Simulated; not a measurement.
# TlIO3: scans of the energy surface, part 3 of 3

The task, for TlIO3: break the symmetry and see whether a relaxation comes back.

DFT PBE+D3(BJ), scalar-relativistic, plane waves, PAW.

## 9. Variant: occupations.method tetrahedron_uncorrected, width left out

input.yaml

```yaml
crystal:
  lattice:
    - [3.2700320545, 1.8879538869, 2.7537125775]
    - [-3.2700320545, 1.8879538869, 2.7537125775]
    - [0.0, -3.7759077739, 2.7537125775]
  atoms:
    - { symbol: Tl, position: [-0.0309202991, 0.0025210057, 0.0249914135] }
    - { symbol: I, position: [0.5484990231, 0.5601324121, 0.4365898647] }
    - { symbol: O, position: [1.0220478542, 0.4110646441, 0.5098558665] }
    - { symbol: O, position: [0.4336122628, 0.969389558, 0.4460584683] }
    - { symbol: O, position: [0.364461169, 0.3945923902, 0.920204397] }
basis:
  ecutwfc: 420
kpoints:
  mp_grid: { grid: [6, 6, 6] }
hamiltonian:
  xc: pbe
  dispersion: d3bj
scf:
  occupations: { method: tetrahedron_uncorrected }
output:
  forces: true
  eigenvalues: true
  stress: true
```

On the command line:

```bash
> dft run input.yaml --threads 1 --pin off --max-ram 2560MiB --backend cpu --events-out ev --progress --plain --runs-dir out
```

The log of the run:

```text
Warning: RAYON_NUM_THREADS=1 ignored (pool sized by the plan → 1); use --threads N
[... 10 set-up lines as earlier in the session ...]
Crystal: 5 atoms, lattice volume = 102.003 Å³
Basis set: ecut = 420 eV, 1983 PW (Γ), exchange–correlation on 64×64×64 points (8 copies of the dense FFT grid, shifted against one another)
Bands: 29, of which v1, the nominal top of the filled ones, is band 24 counted from 1 (23 counted from 0)
[... 2 set-up lines as earlier in the session ...]
k-points: 112 of 216 (time reversal used)
[... 10 set-up lines as earlier in the session ...]
SCF iter   1: F=—  HF=-20651.806030 eV  |F-HF|=—  |Δ(HF+E_count)|=         —  Δρ=9.91e-3  dr2=1.30e-1  ethr=1.77e-3  ⟨swp⟩=8.7  Hψ=17229  notcnv=0
preconditioner: auto → Resta (q_TF=auto, 2.406 Å⁻¹)  ε∞=5.9  [insulator: Δε(μ)=0.265 eV  Ē_g=10.242 eV  n_scr=26 (ndim 8)  ℏωp=22.7 eV  f_vac=0.043  ε∞_Penn≈5.9]
SCF iter   2: F=—  HF=-20651.812505 eV  |F-HF|=—  |Δ(HF+E_count)|=   6.48e-3  Δρ=1.47e-2  dr2=2.45e-1  ethr=2.70e-4  ⟨swp⟩=2.3  Hψ=5058  notcnv=0  defer=112
SCF iter   3: F=—  HF=-20651.789746 eV  |F-HF|=—  |Δ(HF+E_count)|=   2.28e-2  Δρ=3.80e-3  dr2=1.25e-2  ethr=2.70e-4  ⟨swp⟩=2.1  Hψ=3809  notcnv=0  defer=112
SCF iter   4: F=—  HF=-20651.788289 eV  |F-HF|=—  |Δ(HF+E_count)|=   1.46e-3  Δρ=3.34e-3  dr2=1.32e-2  ethr=2.60e-5  ⟨swp⟩=3.2  Hψ=5352  notcnv=0  defer=112
SCF iter   5: F=—  HF=-20651.786831 eV  |F-HF|=—  |Δ(HF+E_count)|=   1.46e-3  Δρ=6.88e-4  dr2=5.96e-4  ethr=2.60e-5  ⟨swp⟩=2.1  Hψ=4048  notcnv=0  defer=112
SCF iter   6: F=—  HF=-20651.786815 eV  |F-HF|=—  |Δ(HF+E_count)|=   1.60e-5  Δρ=5.33e-4  dr2=2.91e-4  ethr=1.24e-6  ⟨swp⟩=3.5  Hψ=5763  notcnv=0  defer=112
SCF iter   7: F=—  HF=-20651.786777 eV  |F-HF|=—  |Δ(HF+E_count)|=   3.72e-5  Δρ=1.29e-4  dr2=2.27e-5  ethr=6.07e-7  ⟨swp⟩=2.6  Hψ=4370  notcnv=0  defer=112
SCF iter   8: F=—  HF=-20651.786790 eV  |F-HF|=—  |Δ(HF+E_count)|=   1.25e-5  Δρ=4.82e-5  dr2=2.00e-6  ethr=4.72e-8  ⟨swp⟩=3.1  Hψ=4956  notcnv=0  defer=112
SCF iter   9: F=—  HF=-20651.786792 eV  |F-HF|=—  |Δ(HF+E_count)|=   1.96e-6  Δρ=1.20e-5  dr2=1.45e-7  ethr=4.17e-9  ⟨swp⟩=3.2  Hψ=5547  notcnv=0  defer=112
SCF iter  10: F=-20651.786792 eV  HF=-20651.786792 eV  |F-HF|=1.53e-8  |Δ(HF+E_count)|=   2.50e-7  Δρ=2.74e-6  dr2=1.24e-8  ethr=2.08e-10  ⟨swp⟩=7.1  Hψ=12769  notcnv=0
WARN: dispersion: an atom stands within reach of a switch of its C6 between two reference coordination numbers of its element: through that C6 alone, e_disp changes by 0.025 eV or more while the distances to its neighbours run over a stretch of 0.05 Å that contains this geometry (sites counted from 0 in the run's list of atoms or, in a supercell that it derives, in that cell's: here a list of 5) — site 0 (Tl): coordination number 2.160 (about 1.84 to 2.48 with every neighbour 0.05 Å farther or nearer), switch near 2.436 between the references 1.930 (weight 0.90) and 2.942 (weight 0.10), e_disp changing by some 0.03 eV. This is how the published method behaves, and the energy and the forces stay consistent. Where you compare this geometry's total energy with another's, compare their components.e_disp too, and, where the geometries are yours to choose, keep both on one side of the switch, which a site's coordination number tells: a relaxation that ends in reach of it can search the other side under relax.adjacent_minimum: search, except where no move that the cell, the constraints and the symmetry allow carries the atom there
SCF 1 converged in 10 iterations: F = -20651.786792 eV  dr2 = 1.24e-8
SCF converged after 10 iterations
Free energy (F): -20651.786792 eV
Harris-Foulkes:  -20651.786792 eV  (|F-HF|=1.53e-8)
Internal energy: -20651.786792 eV  (E = F + TS)
E sigma→0 (E₀):  -20651.786792 eV
Fermi energy:    5.334033 eV
--- Per-component energies (eV) ---
  E_band       = -489.235126
  E_kinetic    = 1025.567939
  E_local      = -4002.764188  (includes V_loc(G=0)·N_el)
  E_nonlocal   = 367.629651
  E_hartree    = 1722.509815
  E_xc         = -574.421735
  E_vxc        = -544.786423  (∫ρ·V_xc dr)
  E_paw        = -15443.675748  (= ΣΔE_a)
  E_vpaw       = -779.908990  (= ΣTr[D̂ρ^β])
  E_aug_tail   = 0.006738  (compensation charges beyond the density's cutoff)
  E_ewald      = -3745.701834
  E_disp       = -0.937428  (pairwise vdW)
  E_smearing   = -0.000000  (= −TS)
  E_closure    = -0.000000  (closes the sum)
  Σ components = -20651.786792   (vs F -20651.786792, Δ=0.00e0)
--- Forces (eV/Å), atoms counted from 1 ---
  atom   1  Tl     0.06677301     0.77730476     0.31245811
  atom   2  I     -0.64761886    -1.59794854     0.12258683
  atom   3  O     -1.98070733     0.28629135    -0.79838209
  atom   4  O      2.38859442    -0.51539464    -0.88029239
  atom   5  O      0.17301058     1.04979511     1.24360368
  max |Σ_I F_I| component: 5.18e-5 eV/Å
--- Stress (GPa, compression-positive) ---
      -14.241957      -0.241063      -1.162766
       -0.241064      -9.714601      -0.731669
       -1.162766      -0.731669      -8.860198
  P = ⅓ Tr σ = -10.9389 GPa (-109.389 kbar)
--- Band table (eV; the first three rows and the last of 112) ---
  k-point 0: bands = ["-42.0790", "-42.0647", "-42.0278", "-42.0032", "-41.9885", "-13.1355", "-11.1191", "-10.2423", "-6.6941", "-4.2671", "-4.2493", "-4.2426", "-4.2359", "-4.2188", "-0.4058", "0.1951", "0.4556", "1.8838", "3.3129", "3.6984", "4.0297", "4.2534", "4.5523", "4.9363", "6.1142", "6.9802", "9.1275", "11.3946", "11.5053"]
  k-point 1: bands = ["-42.0790", "-42.0647", "-42.0278", "-42.0032", "-41.9884", "-13.1182", "-11.0990", "-10.2746", "-6.7363", "-4.2651", "-4.2521", "-4.2408", "-4.2348", "-4.2190", "-0.4159", "-0.0061", "0.6675", "1.9563", "3.3085", "3.7259", "4.0494", "4.1352", "4.6380", "4.9823", "6.2361", "6.9522", "9.1240", "10.6897", "11.3295"]
  k-point 2: bands = ["-42.0790", "-42.0647", "-42.0278", "-42.0032", "-41.9884", "-13.0828", "-11.0512", "-10.3483", "-6.8181", "-4.2623", "-4.2589", "-4.2473", "-4.2223", "-4.2183", "-0.4403", "-0.0274", "0.5944", "2.1286", "3.3286", "3.7496", "4.0948", "4.2292", "4.6511", "5.1575", "6.4107", "6.7980", "9.0483", "9.7781", "11.0485"]
  k-point 111: bands = ["-42.0789", "-42.0646", "-42.0278", "-42.0032", "-41.9882", "-12.8020", "-10.9665", "-10.4258", "-8.0637", "-4.2342", "-4.2302", "-4.2223", "-4.1998", "-4.1949", "0.6918", "0.9247", "1.3096", "2.1135", "2.9726", "3.8033", "4.0347", "4.3243", "4.3905", "5.0602", "5.8961", "6.4300", "6.8675", "10.5684", "10.6317"]
```

It took 17 s on 1 thread of Intel Xeon 6975P-C (Granite Rapids), shared host; peak memory 0.64 GiB.

```tsv
run	ending	energy change	pressure (GPa)	gap (eV)	force (eV/Å)	cycles	time
step 8	converged	0	-10.9	0.14	2.60	10	17 s
variant	converged	0.0 meV/atom (σ→0)	-10.9	0.14	2.60	10	17 s
```

Changing the smearing leaves the energy as it was (0.0 meV/atom).

## 10. Relaxing from there

input.yaml

```yaml
crystal:
  lattice:
    - [3.2700320545, 1.8879538869, 2.7537125775]
    - [-3.2700320545, 1.8879538869, 2.7537125775]
    - [0.0, -3.7759077739, 2.7537125775]
  atoms:
    - { symbol: Tl, position: [-0.0309202991, 0.0025210057, 0.0249914135] }
    - { symbol: I, position: [0.5484990231, 0.5601324121, 0.4365898647] }
    - { symbol: O, position: [1.0220478542, 0.4110646441, 0.5098558665] }
    - { symbol: O, position: [0.4336122628, 0.969389558, 0.4460584683] }
    - { symbol: O, position: [0.364461169, 0.3945923902, 0.920204397] }
basis:
  ecutwfc: 420
kpoints:
  mp_grid: { grid: [6, 6, 6] }
hamiltonian:
  xc: pbe
  dispersion: d3bj
scf:
  occupations: { method: gaussian, width: 0.05 }
output:
  forces: true
  stress: true
  eigenvalues: true
relax:
  adjacent_minimum: "off"
  f_tol: 0.01
  max_steps: 80
  cell: { stress_tol: 0.1 }
```

On the command line:

```bash
> dft run input.yaml --threads 1 --pin off --max-ram 2560MiB --backend cpu --events-out ev --progress --plain --runs-dir out
```

The log of the run:

```text
Warning: RAYON_NUM_THREADS=1 ignored (pool sized by the plan → 1); use --threads N
[... 10 set-up lines as earlier in the session ...]
Crystal: 5 atoms, lattice volume = 102.003 Å³
Basis set: ecut = 420 eV, 1983 PW (Γ), exchange–correlation on 64×64×64 points (8 copies of the dense FFT grid, shifted against one another)
Bands: 29, of which v1, the nominal top of the filled ones, is band 24 counted from 1 (23 counted from 0)
[... 2 set-up lines as earlier in the session ...]
k-points: 112 of 216 (time reversal used)
[... 10 set-up lines as earlier in the session ...]
SCF iter   1: F=—  HF=-20651.806086 eV  |F-HF|=—  |Δ(HF+E_count)|=         —  Δρ=9.92e-3  dr2=1.30e-1  ethr=1.77e-3  ⟨swp⟩=7.6  Hψ=16742  notcnv=0
preconditioner: auto → Resta (q_TF=auto, 2.406 Å⁻¹)  ε∞=5.9  [insulator: Δε(μ)=0.265 eV  Ē_g=10.242 eV  σ=0.050 eV  W_gap=1.00  n_scr=26 (ndim 8)  ℏωp=22.7 eV  f_vac=0.043  D(μ)=0.00/eV (n_scr^D=0)  ε∞_Penn≈5.9]
SCF iter   2: F=—  HF=-20651.812605 eV  |F-HF|=—  |Δ(HF+E_count)|=   6.52e-3  Δρ=1.48e-2  dr2=2.49e-1  ethr=2.70e-4  ⟨swp⟩=2.5  Hψ=5057  notcnv=0  defer=106
SCF iter   3: F=—  HF=-20651.789791 eV  |F-HF|=—  |Δ(HF+E_count)|=   2.28e-2  Δρ=3.85e-3  dr2=1.28e-2  ethr=2.70e-4  ⟨swp⟩=2.1  Hψ=3814  notcnv=0  defer=106
SCF iter   4: F=—  HF=-20651.788419 eV  |F-HF|=—  |Δ(HF+E_count)|=   1.37e-3  Δρ=3.46e-3  dr2=1.41e-2  ethr=2.67e-5  ⟨swp⟩=2.1  Hψ=4991  notcnv=0  defer=106
SCF iter   5: F=—  HF=-20651.786845 eV  |F-HF|=—  |Δ(HF+E_count)|=   1.57e-3  Δρ=7.38e-4  dr2=6.74e-4  ethr=2.67e-5  ⟨swp⟩=1.9  Hψ=3693  notcnv=0  defer=106
SCF iter   6: F=—  HF=-20651.786819 eV  |F-HF|=—  |Δ(HF+E_count)|=   2.65e-5  Δρ=5.43e-4  dr2=2.98e-4  ethr=1.40e-6  ⟨swp⟩=2.3  Hψ=4959  notcnv=0  defer=106
SCF iter   7: F=—  HF=-20651.786784 eV  |F-HF|=—  |Δ(HF+E_count)|=   3.44e-5  Δρ=1.30e-4  dr2=2.68e-5  ethr=6.22e-7  ⟨swp⟩=2.1  Hψ=3784  notcnv=0  defer=106
SCF iter   8: F=—  HF=-20651.786798 eV  |F-HF|=—  |Δ(HF+E_count)|=   1.37e-5  Δρ=4.74e-5  dr2=2.12e-6  ethr=5.57e-8  ⟨swp⟩=2.1  Hψ=4340  notcnv=0  defer=106
SCF iter   9: F=—  HF=-20651.786800 eV  |F-HF|=—  |Δ(HF+E_count)|=   1.86e-6  Δρ=1.15e-5  dr2=1.43e-7  ethr=4.42e-9  ⟨swp⟩=2.0  Hψ=4835  notcnv=0  defer=106
SCF iter  10: F=-20651.786800 eV  HF=-20651.786800 eV  |F-HF|=1.48e-8  |Δ(HF+E_count)|=   2.40e-7  Δρ=2.63e-6  dr2=1.16e-8  ethr=2.08e-10  ⟨swp⟩=9.7  Hψ=14100  notcnv=0
WARN: dispersion: an atom stands within reach of a switch of its C6 between two reference coordination numbers of its element: through that C6 alone, e_disp changes by 0.025 eV or more while the distances to its neighbours run over a stretch of 0.05 Å that contains this geometry (sites counted from 0 in the run's list of atoms or, in a supercell that it derives, in that cell's: here a list of 5) — site 0 (Tl): coordination number 2.160 (about 1.84 to 2.48 with every neighbour 0.05 Å farther or nearer), switch near 2.436 between the references 1.930 (weight 0.90) and 2.942 (weight 0.10), e_disp changing by some 0.03 eV. This is how the published method behaves, and the energy and the forces stay consistent. Where you compare this geometry's total energy with another's, compare their components.e_disp too, and, where the geometries are yours to choose, keep both on one side of the switch, which a site's coordination number tells: a relaxation that ends in reach of it can search the other side under relax.adjacent_minimum: search, except where no move that the cell, the constraints and the symmetry allow carries the atom there
SCF 1 converged in 10 iterations: F = -20651.786800 eV  dr2 = 1.16e-8
relax step   1: F+E_penalty+E_count = -20651.78680000 eV  Δ(F+E_penalty+E_count) = +0.000e0 eV  max|allowed force component| = 2.389e0 eV/Å  Δτ_max = 0.0000 Å  P = -10.939 GPa  Ω = 102.003 Å³  (10 SCF iters, dr2 threshold 1.00e-7 eV, accepted)
[... from here on, the SCF cycles and remarks between the steps are left out ...]
relax step   2: F+E_penalty+E_count = -20653.62332748 eV  Δ(F+E_penalty+E_count) = -1.837e0 eV  max|allowed force component| = 2.188e0 eV/Å  Δτ_max = 0.1991 Å  P = -7.608 GPa  Ω = 94.147 Å³  energy of the carried Pulay correction = +1.915e-2 eV  (10 SCF iters, dr2 threshold 5.00e-7 eV, accepted)
relax step   3: F+E_penalty+E_count = -20655.14320150 eV  Δ(F+E_penalty+E_count) = -1.520e0 eV  max|allowed force component| = 1.832e0 eV/Å  Δτ_max = 0.1921 Å  P = -0.569 GPa  Ω = 89.075 Å³  energy of the carried Pulay correction = +3.236e-2 eV  (9 SCF iters, dr2 threshold 5.00e-7 eV, accepted)
relax step   4: F+E_penalty+E_count = -20655.54158220 eV  Δ(F+E_penalty+E_count) = -3.984e-1 eV  max|allowed force component| = 2.242e-1 eV/Å  Δτ_max = 0.2000 Å  P = +1.466 GPa  Ω = 91.633 Å³  energy of the carried Pulay correction = +2.561e-2 eV  (8 SCF iters, dr2 threshold 5.00e-7 eV, accepted)
relax step   5: F+E_penalty+E_count = -20655.56793254 eV  Δ(F+E_penalty+E_count) = -2.635e-2 eV  max|allowed force component| = 3.506e-2 eV/Å  Δτ_max = 0.1044 Å  P = +0.870 GPa  Ω = 93.272 Å³  energy of the carried Pulay correction = +2.138e-2 eV  (8 SCF iters, dr2 threshold 5.00e-7 eV, accepted)
relax step   6: F+E_penalty+E_count = -20655.57242001 eV  Δ(F+E_penalty+E_count) = -4.487e-3 eV  max|allowed force component| = 1.154e-1 eV/Å  Δτ_max = 0.0181 Å  P = +0.611 GPa  Ω = 94.950 Å³  energy of the carried Pulay correction = +1.712e-2 eV  (7 SCF iters, dr2 threshold 5.00e-7 eV, accepted)
relax step   7: F+E_penalty+E_count = -20655.60288945 eV  Δ(F+E_penalty+E_count) = -3.047e-2 eV  max|allowed force component| = 4.013e-1 eV/Å  Δτ_max = 0.0657 Å  P = +1.733 GPa  Ω = 101.059 Å³  energy of the carried Pulay correction = +2.224e-3 eV  (8 SCF iters, dr2 threshold 5.00e-7 eV, accepted)
relax step   8: F+E_penalty+E_count = -20655.37648091 eV  Δ(F+E_penalty+E_count) = +2.264e-1 eV  max|allowed force component| = 8.994e-1 eV/Å  Δτ_max = 0.0734 Å  P = -4.352 GPa  Ω = 112.437 Å³  energy of the carried Pulay correction = -2.327e-2 eV  (9 SCF iters, dr2 threshold 5.00e-7 eV, rejected (line search))
relax step   9: F+E_penalty+E_count = -20655.58285290 eV  Δ(F+E_penalty+E_count) = +2.004e-2 eV  max|allowed force component| = 8.851e-2 eV/Å  Δτ_max = 0.0568 Å  P = -1.978 GPa  Ω = 104.952 Å³  energy of the carried Pulay correction = -6.814e-3 eV  (13 SCF iters, rejected (line search))
relax step  10: F+E_penalty+E_count = -20655.60919642 eV  Δ(F+E_penalty+E_count) = -6.307e-3 eV  max|allowed force component| = 3.280e-1 eV/Å  Δτ_max = 0.0468 Å  P = -0.111 GPa  Ω = 101.578 Å³  energy of the carried Pulay correction = +9.988e-4 eV  (11 SCF iters, accepted)
relax step  11: F+E_penalty+E_count = -20655.60507448 eV  Δ(F+E_penalty+E_count) = +4.122e-3 eV  max|allowed force component| = 7.485e-2 eV/Å  Δτ_max = 0.0452 Å  P = -0.919 GPa  Ω = 103.330 Å³  energy of the carried Pulay correction = -3.090e-3 eV  (7 SCF iters, dr2 threshold 5.00e-7 eV, rejected (line search))
relax step  12: F+E_penalty+E_count = -20655.61290151 eV  Δ(F+E_penalty+E_count) = -3.705e-3 eV  max|allowed force component| = 1.944e-2 eV/Å  Δτ_max = 0.0235 Å  P = -0.015 GPa  Ω = 102.082 Å³  energy of the carried Pulay correction = -1.842e-4 eV  (11 SCF iters, accepted)
relax step  13: F+E_penalty+E_count = -20655.61304237 eV  Δ(F+E_penalty+E_count) = -1.409e-4 eV  max|allowed force component| = 5.522e-4 eV/Å  Δτ_max = 0.0044 Å  P = -0.002 GPa  Ω = 102.075 Å³  energy of the carried Pulay correction = -1.693e-4 eV  (7 SCF iters, dr2 threshold 2.36e-8 eV, accepted)
relax step  14: F+E_penalty+E_count = -20655.61324171 eV  Δ(F+E_penalty+E_count) = -1.993e-4 eV  max|allowed force component| = 5.469e-4 eV/Å  Δτ_max = 0.0000 Å  P = -0.006 GPa  Ω = 102.075 Å³  stress off target by 1.66e-2 GPa  SCF on the basis re-selected at this cell (its energy is not comparable with the rows above)  (4 SCF iters)
basis re-selected at this cell: Δ(F+E_penalty+E_count) = -1.993e-4 eV, ΔP = -0.004 GPa vs the last step (what re-selecting the basis moved, of the pressure what is left beyond the Pulay correction that the steps carried, after the strain that the cell walked since its last selection, with what the two solves' SCF thresholds leave and, on support functions, any second-order correction that the steps lacked; it is no measure of the basis error at this ecutwfc). This SCF's stress stands 1.66e-2 GPa from its target on what of the cell is left free (relax.cell.stress_tol is 1.00e-1 GPa) and its largest allowed force component is 5.47e-4 eV/Å (relax.f_tol is 1.00e-2 eV/Å): within both
SCF converged after 4 iterations
Free energy (F): -20655.613242 eV
Harris-Foulkes:  -20655.613242 eV  (|F-HF|=2.18e-11)
Internal energy: -20655.613242 eV  (E = F + TS)
E sigma→0 (E₀):  -20655.613242 eV
Fermi energy:    6.234497 eV
--- Per-component energies (eV) ---
  E_band       = -502.339918
  E_kinetic    = 1042.509639
  E_local      = -4428.050522  (includes V_loc(G=0)·N_el)
  E_nonlocal   = 370.737311
  E_hartree    = 1926.144816
  E_xc         = -579.182180
  E_vxc        = -551.238151  (∫ρ·V_xc dr)
  E_paw        = -15449.858845  (= ΣΔE_a)
  E_vpaw       = -788.595200  (= ΣTr[D̂ρ^β])
  E_aug_tail   = 0.007221  (compensation charges beyond the density's cutoff)
  E_ewald      = -3536.836538
  E_disp       = -1.084144  (pairwise vdW)
  E_smearing   = -0.000000  (= −TS)
  E_closure    = -0.000000  (closes the sum)
  Σ components = -20655.613242   (vs F -20655.613242, Δ=0.00e0)
--- Forces (eV/Å), atoms counted from 1 ---
  atom   1  Tl     0.00027026    -0.00024627    -0.00039136
  atom   2  I      0.00026667     0.00007881    -0.00039748
  atom   3  O     -0.00004718    -0.00021381     0.00054705
  atom   4  O     -0.00029163     0.00022030     0.00014645
  atom   5  O     -0.00020023     0.00016005     0.00009595
  max |Σ_I F_I| component: 2.10e-6 eV/Å
--- Stress (GPa, compression-positive) ---
       -0.015042       0.002050       0.004128
        0.002050      -0.008485      -0.002322
        0.004128      -0.002322       0.006556
  P = ⅓ Tr σ = -0.0057 GPa (-0.057 kbar)
--- Band table (eV; the first three rows and the last of 112) ---
  k-point 0: bands = ["-41.9437", "-41.9436", "-41.8374", "-41.8373", "-41.7911", "-14.7984", "-11.9872", "-11.9866", "-4.7217", "-4.3804", "-4.3802", "-4.3572", "-4.3500", "-4.3500", "-0.7069", "-0.7006", "-0.6986", "1.7987", "3.4240", "3.4242", "3.6497", "3.6501", "3.7717", "4.0122", "10.9593", "11.1529", "11.1570", "11.4770", "11.5114"]
[... 3 lines left out ...]
--- Relaxed structure (13 steps of the walk, 10 accepted, 1 SCFs on fresh bases) ---
  F+E_penalty+E_count = -20655.61324171 eV   max|allowed force component| = 5.469e-4 eV/Å   (the final SCF, on the basis selected at the relaxed cell)
  cell:  # Å, volume = 102.0753 Å³
    - [3.2693661629694937, 1.8875204769327354, 2.755588021388059]
    - [-3.2711613668302215, 1.888379115751328, 2.7571311394711358]
    - [-0.0001539989007835515, -3.774661637340677, 2.755510834336688]
  atoms:
    - { symbol: Tl, position: [0.003589932397925299, 0.0037720616780686626, 0.0036052498850054878] }
    - { symbol: I, position: [0.5071709021360303, 0.5072595736921374, 0.5071827845361911] }
    - { symbol: O, position: [0.8976818894535716, 0.4645642089476827, 0.4644920528460944] }
    - { symbol: O, position: [0.46466065109294596, 0.8975903821700896, 0.4646796688806298] }
    - { symbol: O, position: [0.46459663491952696, 0.4645137836120214, 0.8977402538520792] }
```

Wall time 4.2 min (1 thread of Intel Xeon 6975P-C (Granite Rapids), shared host); peak memory 0.68 GiB.

Step by step:

```csv
step,E - E(step 1) (eV/cell),largest force component (eV/Å),pressure (GPa),volume (Å³)
1,0.0000,2.3885,-10.94,102.00
2,-1.8365,2.1877,-7.61,94.15
3,-3.3564,1.8317,-0.57,89.07
4,-3.7548,0.2242,1.47,91.63
5,-3.7811,0.0351,0.87,93.27
6,-3.7856,0.1154,0.61,94.95
7,-3.8161,0.4013,1.73,101.06
8,-3.5897,0.8994,-4.35,112.44
9,-3.7961,0.0885,-1.98,104.95
10,-3.8224,0.3280,-0.11,101.58
11,-3.8183,0.0749,-0.92,103.33
12,-3.8261,0.0194,-0.02,102.08
13,-3.8262,0.0006,0.00,102.08
14,-3.8264,0.0005,-0.01,102.08
```

Step 1 is the start. Step 14 repeats the geometry before it on a plane-wave basis chosen anew for that cell, so its energy need not be comparable with the rows above. Steps 8, 9, 11 were tried and not accepted.

|  | before | after | change |
| --- | --- | --- | --- |
| a (Å) | 4.673 | 4.674 | 0.0 % |
| b (Å) | 4.673 | 4.676 | +0.1 % |
| c (Å) | 4.673 | 4.673 | 0.0 % |
| α (°) | 88.81 | 88.77 | 0.0 % |
| β (°) | 88.81 | 88.77 | 0.0 % |
| γ (°) | 88.81 | 88.78 | 0.0 % |
| volume (Å³/atom) | 20.40 | 20.42 | +0.1 % |
| shortest distance (Å) | 1.977 | 1.839 | -7.0 % |
| space group (0.01 Å) | P1 | R3m | changed |

## 11. Outcome

What follows sums up all 3 parts. 

| quantity | value |
| --- | --- |
| cost of the disturbance (test of stability by relaxation, step 4) | 4.5 meV/atom |
| end of the relaxation, from the reference (test of stability by relaxation, step 4) | -0.0 meV/atom |
| final space group (test of stability by relaxation, step 4) | R3m (tolerance 0.05 Å; reference R3m) |
| volume change (test of stability by relaxation, step 4) | +0.09 % |
| cost of the disturbance (symmetry broken, then relaxed, step 7) | 765.3 meV/atom |
| end of the relaxation, from the reference (symmetry broken, then relaxed, step 7) | -0.0 meV/atom |
| final space group (symmetry broken, then relaxed, step 7) | R3m (tolerance 0.05 Å; reference R3m) |
| volume change (symmetry broken, then relaxed, step 7) | +0.07 % |
| step 3, run with basis.precision f64, mp_grid.shift [0.5, 0.5, 0.5], eigensolver.kind davidson (against step 2) | -0.1 meV/atom; the gap on the mesh goes from 3.05 to 3.27 eV |
| step 9, run with occupations.method tetrahedron_uncorrected, width left out (against step 8) | 0.0 meV/atom |

**Reading.** Test of stability by relaxation, step 4: the relaxation returns to the undisturbed structure, within 1.5 meV/atom: a sign of a true local minimum against this disturbance. Symmetry broken, then relaxed, step 7: it comes back to the reference (within 1.5 meV/atom), so the structure resists this disturbance. Spin-orbit coupling is left out, which matters for the bands of I, Tl. Near these geometries the D3 coefficients change with coordination, as the log warns; steps in energy, slope or pressure can stem from that.
